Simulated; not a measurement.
# Ti4W: further runs on a relaxed guess, part 2 of 3

Aim: for this structure of Ti4W, compute bands, density of states and charges, tighten the relaxation and test it by its phonons.

DFT PBE, scalar-relativistic, plane waves, PAW.

## 5. A stricter relaxation, on the response runs' mesh and smearing

input.yaml

```yaml
crystal:
  lattice:
    - [2.2930757738, 1.3239079153, 4.6272773253]
    - [-2.2930757738, 1.3239079153, 4.6272773253]
    - [0.0, -2.6478158306, 4.6272773253]
  atoms:
    - { symbol: Ti, position: [0.8971991042, 0.8971991042, 0.8971991042] }
    - { symbol: Ti, position: [0.1028008958, 0.1028008958, 0.1028008958] }
    - { symbol: Ti, position: [0.3162477341, 0.3162477341, 0.3162477341] }
    - { symbol: Ti, position: [0.6837522659, 0.6837522659, 0.6837522659] }
    - { symbol: W, position: [0.5, 0.5, 0.5] }
basis:
  ecutwfc: 420
kpoints:
  mp_grid: { grid: [12, 12, 12] }
hamiltonian:
  xc: pbe
scf:
  occupations: { method: fermi_dirac, width: 0.15 }
output:
  forces: true
  stress: true
  eigenvalues: true
relax:
  adjacent_minimum: "off"
  f_tol: 0.001
  max_steps: 60
  cell: { stress_tol: 0.01 }
```

Launch:

```
$ dft run input.yaml --threads 1 --pin off --max-ram 2560MiB --backend cpu --events-out ev --progress --plain --runs-dir out
```

The program printed:

```text
Warning: RAYON_NUM_THREADS=1 ignored (pool sized by the plan → 1); use --threads N
band count auto-derived: 39 (N_el = 62.0; filled up to band 31; 38 by the electrons, moments and atoms)
Engine: dft, x86_64-unknown-linux-gnu
Pseudopotentials: kind: paw
Pseudopotential: Ti, paw, valence charge 12, recommended cutoff 420 eV (normal), Ti.paw
Pseudopotential: W, paw, valence charge 14, recommended cutoff 420 eV (normal), W.paw
Functional definition: PBE
  parameter kappa = 0.804
  parameter beta = 0.06672455060314922
  exchange = pbe_x(kappa = kappa, mu = beta*pi^2/3)
  correlation = pbe_c(beta = beta)
Crystal: 5 atoms, lattice volume = 84.286 Å³
Basis set: ecut = 420 eV, 1641 PW (Γ), exchange–correlation on 72×72×72 points (8 copies of the dense FFT grid, shifted against one another)
Bands: 39, of which v1, the nominal top of the filled ones, is band 31 counted from 1 (30 counted from 0)
Symmetry: 12 space group operations
Space group: R-3m (ITA 166), of the structure as read, at distance tolerance 4.4e-5 Å
k-points: 189 of 1728
Non-local potential: Ti, projectors of the file, l = 0: 3, l = 1: 2, l = 2: 3, l = 3: 1
Non-local potential: W, projectors of the file, l = 0: 3, l = 1: 2, l = 2: 2, l = 3: 1
PAW form: soft (Blöchl's): semilocal exchange-correlation on the pseudo side does not see the compensation charge
PAW one-centre angular grid: Ti, 590 points (default); XC on 64 Gauss nodes
PAW one-centre angular grid: W, 590 points (default); XC on 64 Gauss nodes
Initial density: superposition of atomic densities (neutral atoms: chi_scale 0, normalization atom), corrected by the library's trained network
Initial wavefunctions: pseudopotential atomic-orbital guess
Functional: x = pbe(κ = 0.804, μ = 0.2195149727645171), c = pbe(β = 0.06672455060314922)
SCF iter   1: F=—  HF=-20383.588480 eV  |F-HF|=—  |Δ(HF+E_count)|=         —  Δρ=9.51e-3  dr2=1.57e-1  ethr=1.77e-3  ⟨swp⟩=4.0  Hψ=26451  notcnv=0
preconditioner: auto → Kerker (q_TF=auto, 2.592 Å⁻¹)  [metal: Δε(μ)=0.007 eV  Ē_g=3.125 eV  σ=0.150 eV  W_gap=0.01  n_scr=20 (ndim 8)  ℏωp=19.0 eV  f_vac=0.000  D(μ)=7.08/eV (n_scr^D=88)]
SCF iter   2: F=—  HF=-20383.573173 eV  |F-HF|=—  |Δ(HF+E_count)|=   1.53e-2  Δρ=4.36e-3  dr2=2.74e-2  ethr=2.53e-4  ⟨swp⟩=1.0  Hψ=8883  notcnv=0
SCF iter   3: F=—  HF=-20383.569615 eV  |F-HF|=—  |Δ(HF+E_count)|=   3.56e-3  Δρ=9.74e-4  dr2=8.93e-4  ethr=4.42e-5  ⟨swp⟩=2.0  Hψ=9078  notcnv=0
SCF iter   4: F=—  HF=-20383.569476 eV  |F-HF|=—  |Δ(HF+E_count)|=   1.39e-4  Δρ=2.07e-4  dr2=3.97e-5  ethr=1.44e-6  ⟨swp⟩=2.0  Hψ=9487  notcnv=0
SCF iter   5: F=—  HF=-20383.569476 eV  |F-HF|=—  |Δ(HF+E_count)|=   4.02e-8  Δρ=4.78e-5  dr2=1.56e-6  ethr=6.41e-8  ⟨swp⟩=2.4  Hψ=12227  notcnv=0
SCF iter   6: F=—  HF=-20383.569476 eV  |F-HF|=—  |Δ(HF+E_count)|=   1.19e-8  Δρ=1.30e-5  dr2=1.38e-7  ethr=1.61e-10  ⟨swp⟩=7.6  Hψ=30466  notcnv=0
SCF iter   7: F=-20383.569476 eV  HF=-20383.569476 eV  |F-HF|=1.86e-9  |Δ(HF+E_count)|=   5.81e-9  Δρ=2.68e-6  dr2=5.15e-9  ethr=1.61e-10  ⟨swp⟩=4.3  Hψ=22431  notcnv=0
SCF 1 converged in 7 iterations: F = -20383.569476 eV  dr2 = 5.15e-9
relax step   1: F+E_penalty+E_count = -20383.56947600 eV  Δ(F+E_penalty+E_count) = +0.000e0 eV  max|allowed force component| = 3.305e-1 eV/Å  Δτ_max = 0.0000 Å  P = +0.574 GPa  Ω = 84.286 Å³  (7 SCF iters, dr2 threshold 1.00e-7 eV, accepted)
Crystal: 5 atoms, lattice volume = 84.116 Å³
Basis set: ecut = 420 eV, 1623 PW (Γ), exchange–correlation on 72×72×72 points (8 copies of the dense FFT grid, shifted against one another)
Initial density: handed on by an earlier stage of this run
Initial wavefunctions: those handed on with the density
iter 1 solved again at ethr=3.84e-4 eV; its pass at ethr=3.10e-3 eV (dr2=2.38e-1 eV) is discarded
SCF iter   1: F=—  HF=-20383.617659 eV  |F-HF|=—  |Δ(HF+E_count)|=         —  Δρ=1.04e-2  dr2=2.39e-1  ethr=3.84e-4  ⟨swp⟩=1.0  Hψ=37477  notcnv=0
preconditioner: auto → Kerker (q_TF=auto, 2.593 Å⁻¹)  [metal: Δε(μ)=0.002 eV  Ē_g=3.102 eV  σ=0.150 eV  W_gap=0.00  n_scr=20 (ndim 8)  ℏωp=19.0 eV  f_vac=0.000  D(μ)=8.18/eV (n_scr^D=96)]
SCF iter   2: F=—  HF=-20383.596804 eV  |F-HF|=—  |Δ(HF+E_count)|=   2.09e-2  Δρ=4.75e-3  dr2=5.64e-2  ethr=3.84e-4  ⟨swp⟩=1.0  Hψ=7371  notcnv=0
SCF iter   3: F=—  HF=-20383.588516 eV  |F-HF|=—  |Δ(HF+E_count)|=   8.29e-3  Δρ=7.59e-4  dr2=1.02e-3  ethr=9.10e-5  ⟨swp⟩=2.0  Hψ=8141  notcnv=0
SCF iter   4: F=—  HF=-20383.588329 eV  |F-HF|=—  |Δ(HF+E_count)|=   1.86e-4  Δρ=2.11e-4  dr2=6.13e-5  ethr=1.64e-6  ⟨swp⟩=2.0  Hψ=9634  notcnv=0
SCF iter   5: F=—  HF=-20383.588317 eV  |F-HF|=—  |Δ(HF+E_count)|=   1.27e-5  Δρ=4.29e-5  dr2=1.23e-6  ethr=9.88e-8  ⟨swp⟩=2.0  Hψ=9517  notcnv=0
SCF iter   6: F=-20383.588317 eV  HF=-20383.588317 eV  |F-HF|=6.60e-8  |Δ(HF+E_count)|=   1.22e-8  Δρ=1.25e-5  dr2=1.22e-7  ethr=8.06e-10  ⟨swp⟩=8.0  Hψ=29824  notcnv=0
SCF 2 converged in 6 iterations: F = -20383.588317 eV  dr2 = 1.22e-7
relax step   2: F+E_penalty+E_count = -20383.58831669 eV  Δ(F+E_penalty+E_count) = -1.884e-2 eV  max|allowed force component| = 1.056e-1 eV/Å  Δτ_max = 0.0500 Å  P = +0.563 GPa  Ω = 84.116 Å³  energy of the carried Pulay correction = +2.667e-5 eV  (6 SCF iters, dr2 threshold 5.00e-7 eV, accepted)
Crystal: 5 atoms, lattice volume = 84.659 Å³
Basis set: ecut = 420 eV, 1653 PW (Γ), exchange–correlation on 72×72×72 points (8 copies of the dense FFT grid, shifted against one another)
iter 1 solved again at ethr=8.39e-5 eV; its pass at ethr=3.10e-3 eV (dr2=5.20e-2 eV) is discarded
SCF iter   1: F=—  HF=-20383.596090 eV  |F-HF|=—  |Δ(HF+E_count)|=         —  Δρ=5.16e-3  dr2=5.20e-2  ethr=8.39e-5  ⟨swp⟩=1.0  Hψ=32491  notcnv=0
preconditioner: auto → Kerker (q_TF=auto, 2.590 Å⁻¹)  [metal: Δε(μ)=0.001 eV  Ē_g=3.075 eV  σ=0.150 eV  W_gap=0.00  n_scr=20 (ndim 8)  ℏωp=18.9 eV  f_vac=0.000  D(μ)=8.48/eV (n_scr^D=108)]
SCF iter   2: F=—  HF=-20383.591653 eV  |F-HF|=—  |Δ(HF+E_count)|=   4.44e-3  Δρ=1.97e-3  dr2=7.06e-3  ethr=8.39e-5  ⟨swp⟩=1.6  Hψ=7546  notcnv=0
SCF iter   3: F=—  HF=-20383.590968 eV  |F-HF|=—  |Δ(HF+E_count)|=   6.85e-4  Δρ=3.70e-4  dr2=1.12e-4  ethr=1.14e-5  ⟨swp⟩=2.0  Hψ=8895  notcnv=0
SCF iter   4: F=—  HF=-20383.590957 eV  |F-HF|=—  |Δ(HF+E_count)|=   1.12e-5  Δρ=7.10e-5  dr2=5.34e-6  ethr=1.80e-7  ⟨swp⟩=2.0  Hψ=9774  notcnv=0
iter 5 did not close the SCF: its close was put off for the readings that it lacked (scf_convergence_deferred on its scf_iter line)
SCF iter   5: F=-20383.590956 eV  HF=-20383.590956 eV  |F-HF|=1.13e-7  |Δ(HF+E_count)|=   2.67e-7  Δρ=1.78e-5  dr2=2.39e-7  ethr=8.61e-9  ⟨swp⟩=2.4  Hψ=11140  notcnv=0
SCF iter   6: F=-20383.590956 eV  HF=-20383.590956 eV  |F-HF|=9.82e-9  |Δ(HF+E_count)|=   1.85e-8  Δρ=4.76e-6  dr2=2.22e-8  ethr=3.86e-10  ⟨swp⟩=4.6  Hψ=31154  notcnv=0
the search or the solves at the SCF's close seem to have found levels that the self-consistency loop had missed (the run counts 2). By its estimate they hold 9.15e-11 electrons. The energies and the density leave them out; if the run goes on with those levels, later outputs use occupations computed again with them
SCF 3 converged in 6 iterations: F = -20383.590956 eV  dr2 = 2.22e-8
relax step   3: F+E_penalty+E_count = -20383.59095635 eV  Δ(F+E_penalty+E_count) = -2.640e-3 eV  max|allowed force component| = 7.634e-2 eV/Å  Δτ_max = 0.0245 Å  P = -0.642 GPa  Ω = 84.659 Å³  energy of the carried Pulay correction = -5.840e-5 eV  (6 SCF iters, dr2 threshold 5.00e-7 eV, accepted)
[... 13 lines left out ...]
relax step   4: F+E_penalty+E_count = -20383.59266639 eV  Δ(F+E_penalty+E_count) = -1.710e-3 eV  max|allowed force component| = 1.454e-2 eV/Å  Δτ_max = 0.0069 Å  P = +0.103 GPa  Ω = 84.227 Å³  energy of the carried Pulay correction = +9.220e-6 eV  (6 SCF iters, dr2 threshold 5.00e-7 eV, accepted)
[... 11 lines left out ...]
relax step   5: F+E_penalty+E_count = -20383.59277369 eV  Δ(F+E_penalty+E_count) = -1.073e-4 eV  max|allowed force component| = 4.692e-3 eV/Å  Δτ_max = 0.0026 Å  P = -0.006 GPa  Ω = 84.310 Å³  energy of the carried Pulay correction = -3.835e-6 eV  (6 SCF iters, dr2 threshold 1.61e-7 eV, accepted)
[... 12 lines left out ...]
relax step   6: F+E_penalty+E_count = -20383.59280006 eV  Δ(F+E_penalty+E_count) = -2.637e-5 eV  max|allowed force component| = 1.734e-3 eV/Å  Δτ_max = 0.0006 Å  P = +0.001 GPa  Ω = 84.300 Å³  energy of the carried Pulay correction = -2.229e-6 eV  (6 SCF iters, dr2 threshold 1.04e-8 eV, accepted)
[... 11 lines left out ...]
relax step   7: F+E_penalty+E_count = -20383.59280287 eV  Δ(F+E_penalty+E_count) = -2.819e-6 eV  max|allowed force component| = 2.281e-5 eV/Å  Δτ_max = 0.0003 Å  P = -0.000 GPa  Ω = 84.297 Å³  energy of the carried Pulay correction = -1.870e-6 eV  (6 SCF iters, dr2 threshold 1.10e-9 eV, accepted)
Initial wavefunctions: pseudopotential atomic-orbital guess (no wavefunctions were taken with the density)
iter 1 solved again at ethr=4.24e-8 eV; its pass at ethr=3.10e-3 eV (dr2=2.63e-5 eV) is discarded
SCF iter   1: F=—  HF=-20383.592806 eV  |F-HF|=—  |Δ(HF+E_count)|=         —  Δρ=4.08e-5  dr2=2.91e-8  ethr=4.24e-8  ⟨swp⟩=3.5  Hψ=45127  notcnv=0
SCF iter   2: F=—  HF=-20383.592803 eV  |F-HF|=—  |Δ(HF+E_count)|=   3.22e-6  Δρ=2.07e-5  dr2=7.50e-9  ethr=4.69e-11  ⟨swp⟩=2.2  Hψ=13506  notcnv=0
SCF iter   3: F=—  HF=-20383.592804 eV  |F-HF|=—  |Δ(HF+E_count)|=   8.45e-7  Δρ=2.50e-7  dr2=2.57e-11  ethr=1.21e-11  ⟨swp⟩=1.0  Hψ=7371  notcnv=0
SCF iter   4: F=—  HF=-20383.592804 eV  |F-HF|=—  |Δ(HF+E_count)|=  2.18e-11  Δρ=8.68e-8  dr2=3.45e-12  ethr=1.00e-12  ⟨swp⟩=1.0  Hψ=7371  notcnv=0
iter 5 did not close the SCF: its close was put off for the readings that it lacked (scf_convergence_deferred on its scf_iter line)
SCF iter   5: F=-20383.592804 eV  HF=-20383.592804 eV  |F-HF|=0.00e0  |Δ(HF+E_count)|=  7.28e-12  Δρ=2.02e-8  dr2=1.92e-13  ethr=1.00e-12  ⟨swp⟩=1.0  Hψ=7371  notcnv=0
iter 6 did not close the SCF: its close was put off for the readings that it lacked (scf_convergence_deferred on its scf_iter line)
SCF iter   6: F=-20383.592804 eV  HF=-20383.592804 eV  |F-HF|=0.00e0  |Δ(HF+E_count)|=  7.28e-12  Δρ=3.63e-9  dr2=9.62e-15  ethr=1.00e-12  ⟨swp⟩=1.0  Hψ=7371  notcnv=0
iter 7 did not close the SCF: its close was put off for the readings that it lacked (scf_convergence_deferred on its scf_iter line)
SCF iter   7: F=-20383.592804 eV  HF=-20383.592804 eV  |F-HF|=0.00e0  |Δ(HF+E_count)|=    0.00e0  Δρ=8.99e-10  dr2=9.06e-16  ethr=1.00e-12  ⟨swp⟩=1.0  Hψ=7371  notcnv=0
iter 8 did not close the SCF: its close was put off for the readings that it lacked (scf_convergence_deferred on its scf_iter line)
SCF iter   8: F=-20383.592804 eV  HF=-20383.592804 eV  |F-HF|=0.00e0  |Δ(HF+E_count)|=  3.64e-12  Δρ=1.76e-10  dr2=1.74e-17  ethr=1.00e-12  ⟨swp⟩=1.0  Hψ=7371  notcnv=0
SCF iter   9: F=-20383.592804 eV  HF=-20383.592804 eV  |F-HF|=0.00e0  |Δ(HF+E_count)|=    0.00e0  Δρ=5.18e-11  dr2=1.81e-18  ethr=1.00e-12  ⟨swp⟩=2.0  Hψ=17064  notcnv=0
SCF 8 converged in 9 iterations: F = -20383.592804 eV  dr2 = 1.81e-18
relax step   8: F+E_penalty+E_count = -20383.59280387 eV  Δ(F+E_penalty+E_count) = -9.990e-7 eV  max|allowed force component| = 2.176e-5 eV/Å  Δτ_max = 0.0000 Å  P = -0.000 GPa  Ω = 84.297 Å³  stress off target by 1.22e-3 GPa  SCF on the basis re-selected at this cell (its energy is not comparable with the rows above)  (9 SCF iters)
basis re-selected at this cell: Δ(F+E_penalty+E_count) = -9.990e-7 eV, ΔP = -0.000 GPa vs the last step (what re-selecting the basis moved, of the pressure what is left beyond the Pulay correction that the steps carried, after the strain that the cell walked since its last selection, with what the two solves' SCF thresholds leave and, on support functions, any second-order correction that the steps lacked; it is no measure of the basis error at this ecutwfc). This SCF's stress stands 1.22e-3 GPa from its target on what of the cell is left free (relax.cell.stress_tol is 1.00e-2 GPa) and its largest allowed force component is 2.18e-5 eV/Å (relax.f_tol is 1.00e-3 eV/Å): within both
SCF converged after 9 iterations
Free energy (F): -20383.592804 eV
Harris-Foulkes:  -20383.592804 eV  (|F-HF|=0.00e0)
Internal energy: -20382.977668 eV  (E = F + TS)
E sigma→0 (E₀):  -20383.285236 eV
Entropy (-TS):   -0.615136 eV (-123.027 meV/atom)
Fermi energy:    14.867802 eV
--- Per-component energies (eV) ---
  E_band       = -716.233626
  E_kinetic    = 1541.159965
  E_local      = -3867.464887  (includes V_loc(G=0)·N_el)
  E_nonlocal   = 34.776437
  E_hartree    = 1555.566082
  E_xc         = -656.691846
  E_vxc        = -726.529006  (∫ρ·V_xc dr)
  E_paw        = -12753.481741  (= ΣΔE_a)
  E_vpaw       = -809.308715  (= ΣTr[D̂ρ^β])
  E_aug_tail   = 0.000417  (compensation charges beyond the density's cutoff)
  E_ewald      = -6236.842095
  E_smearing   = -0.615136  (= −TS)
  E_closure    = -0.000000  (closes the sum)
  Σ components = -20383.592804   (vs F -20383.592804, Δ=0.00e0)
--- Forces (eV/Å), atoms counted from 1 ---
  atom   1  Ti     0.00000000    -0.00000000     0.00001600
  atom   2  Ti     0.00000000     0.00000000    -0.00001600
  atom   3  Ti     0.00000000     0.00000000    -0.00002176
  atom   4  Ti     0.00000000    -0.00000000     0.00002176
  atom   5  W     -0.00000000     0.00000000    -0.00000000
  max |Σ_I F_I| component: 5.39e-28 eV/Å
--- Stress (GPa, compression-positive) ---
       -0.000916      -0.000000      -0.000000
       -0.000000      -0.000916      -0.000000
       -0.000000      -0.000000       0.001215
  P = ⅓ Tr σ = -0.0002 GPa (-0.002 kbar)
--- Band table (eV; the first three rows and the last of 189) ---
  k-point 0: bands = ["-57.9850", "-41.5523", "-41.4655", "-41.4373", "-41.3503", "-22.3041", "-22.2879", "-22.2879", "-17.9529", "-17.9529", "-17.9370", "-17.8102", "-17.7773", "-17.7773", "-17.7475", "-17.7475", "-17.6248", "-17.5205", "-17.4626", "-17.4626", "8.3884", "12.9781", "12.9781", "13.5322", "13.6338", "13.6338", "13.6764", "13.6764", "13.9933", "13.9933", "14.2068", "14.3978", "15.7376", "15.8952", "15.8952", "15.9559", "17.4097", "17.4097", "17.8438"]
  k-point 1: bands = ["-57.9850", "-41.5499", "-41.4658", "-41.4374", "-41.3523", "-22.3041", "-22.2883", "-22.2877", "-17.9584", "-17.9582", "-17.9369", "-17.8221", "-17.7893", "-17.7686", "-17.7294", "-17.7278", "-17.6248", "-17.5226", "-17.4725", "-17.4626", "8.4797", "12.8984", "13.0167", "13.3493", "13.5201", "13.5733", "13.6351", "13.7212", "14.0157", "14.1440", "14.4009", "14.4724", "15.7270", "15.8757", "15.9513", "16.0389", "17.2523", "17.2889", "17.8164"]
  k-point 2: bands = ["-57.9850", "-41.5432", "-41.4667", "-41.4376", "-41.3582", "-22.3044", "-22.2892", "-22.2869", "-17.9804", "-17.9735", "-17.9211", "-17.8389", "-17.8002", "-17.7490", "-17.7019", "-17.6955", "-17.6235", "-17.5294", "-17.4975", "-17.4624", "8.7480", "12.6913", "13.0375", "13.1267", "13.3564", "13.3927", "13.6635", "13.8248", "14.0783", "14.3587", "14.5912", "14.7475", "15.7283", "15.8158", "16.0354", "16.2853", "16.9278", "16.9637", "17.8161"]
  k-point 188: bands = ["-57.9850", "-41.5176", "-41.4947", "-41.4511", "-41.3425", "-22.2929", "-22.2887", "-22.2887", "-17.9305", "-17.9305", "-17.8682", "-17.8679", "-17.8679", "-17.7764", "-17.6791", "-17.6791", "-17.6639", "-17.6044", "-17.4603", "-17.4603", "10.0303", "10.8519", "12.1639", "12.1639", "13.2009", "13.7077", "13.7814", "13.7814", "14.4087", "14.4087", "14.6587", "14.6587", "15.2727", "15.2727", "17.3834", "17.3834", "17.4464", "17.5525", "17.5525"]
--- Relaxed structure (7 steps of the walk, 7 accepted, 1 SCFs on fresh bases) ---
  F+E_penalty+E_count = -20383.59280387 eV   max|allowed force component| = 2.176e-5 eV/Å   (the final SCF, on the basis selected at the relaxed cell)
  cell:  # Å, volume = 84.2974 Å³
    - [2.29435773646866, 1.324648056767481, 4.6227615838039116]
    - [-2.29435773646866, 1.324648056767481, 4.6227615838039116]
    - [-2.0867240574378056e-33, -2.6492961135349624, 4.6227615838039116]
  atoms:
    - { symbol: Ti, position: [0.8959624566518225, 0.8959624566518225, 0.8959624566518227] }
    - { symbol: Ti, position: [0.10403754334817708, 0.10403754334817708, 0.10403754334817711] }
    - { symbol: Ti, position: [0.31118859595855625, 0.31118859595855625, 0.31118859595855636] }
    - { symbol: Ti, position: [0.6888114040414436, 0.6888114040414436, 0.6888114040414437] }
    - { symbol: W, position: [0.49999999999999983, 0.49999999999999983, 0.49999999999999994] }
```

Run time: 4.5 min. Hardware: 1 thread of Intel Xeon Platinum 8223CL at 3.00GHz (Skylake/Cascade Lake), shared host; peak memory 0.75 GiB.

Relaxation path:

| step | energy from step 1 (eV/cell) | largest force component (eV/Å) | pressure (GPa) | volume (Å³) |
| --- | --- | --- | --- | --- |
| 1 | 0.0000 | 0.3305 | 0.57 | 84.29 |
| 2 | -0.0188 | 0.1056 | 0.56 | 84.12 |
| 3 | -0.0215 | 0.0763 | -0.64 | 84.66 |
| 4 | -0.0232 | 0.0145 | 0.10 | 84.23 |
| 5 | -0.0233 | 0.0047 | -0.01 | 84.31 |
| 6 | -0.0233 | 0.0017 | 0.00 | 84.30 |
| 7 | -0.0233 | 0.0000 | 0.00 | 84.30 |
| 8 | -0.0233 | 0.0000 | 0.00 | 84.30 |

Step 1 is the start. Step 8 repeats the geometry before it on a plane-wave basis chosen anew for that cell, so its energy need not be comparable with the rows above.

Lengths and angles in the start's conventional setting:

|  | before | after | change |
| --- | --- | --- | --- |
| a (Å) | 4.586 | 4.589 | +0.1 % |
| b (Å) | 4.586 | 4.589 | +0.1 % |
| c (Å) | 13.882 | 13.868 | -0.1 % |
| volume (Å³/atom) | 16.86 | 16.86 | 0.0 % |
| shortest distance (Å) | 2.551 | 2.618 | +2.7 % |
| space group (0.01 Å) | R-3m | R-3m | same |

Forces and stress were held to the start's 12 operations: a distortion of lower symmetry was not tested.

(Continued in part 3 of 3.)
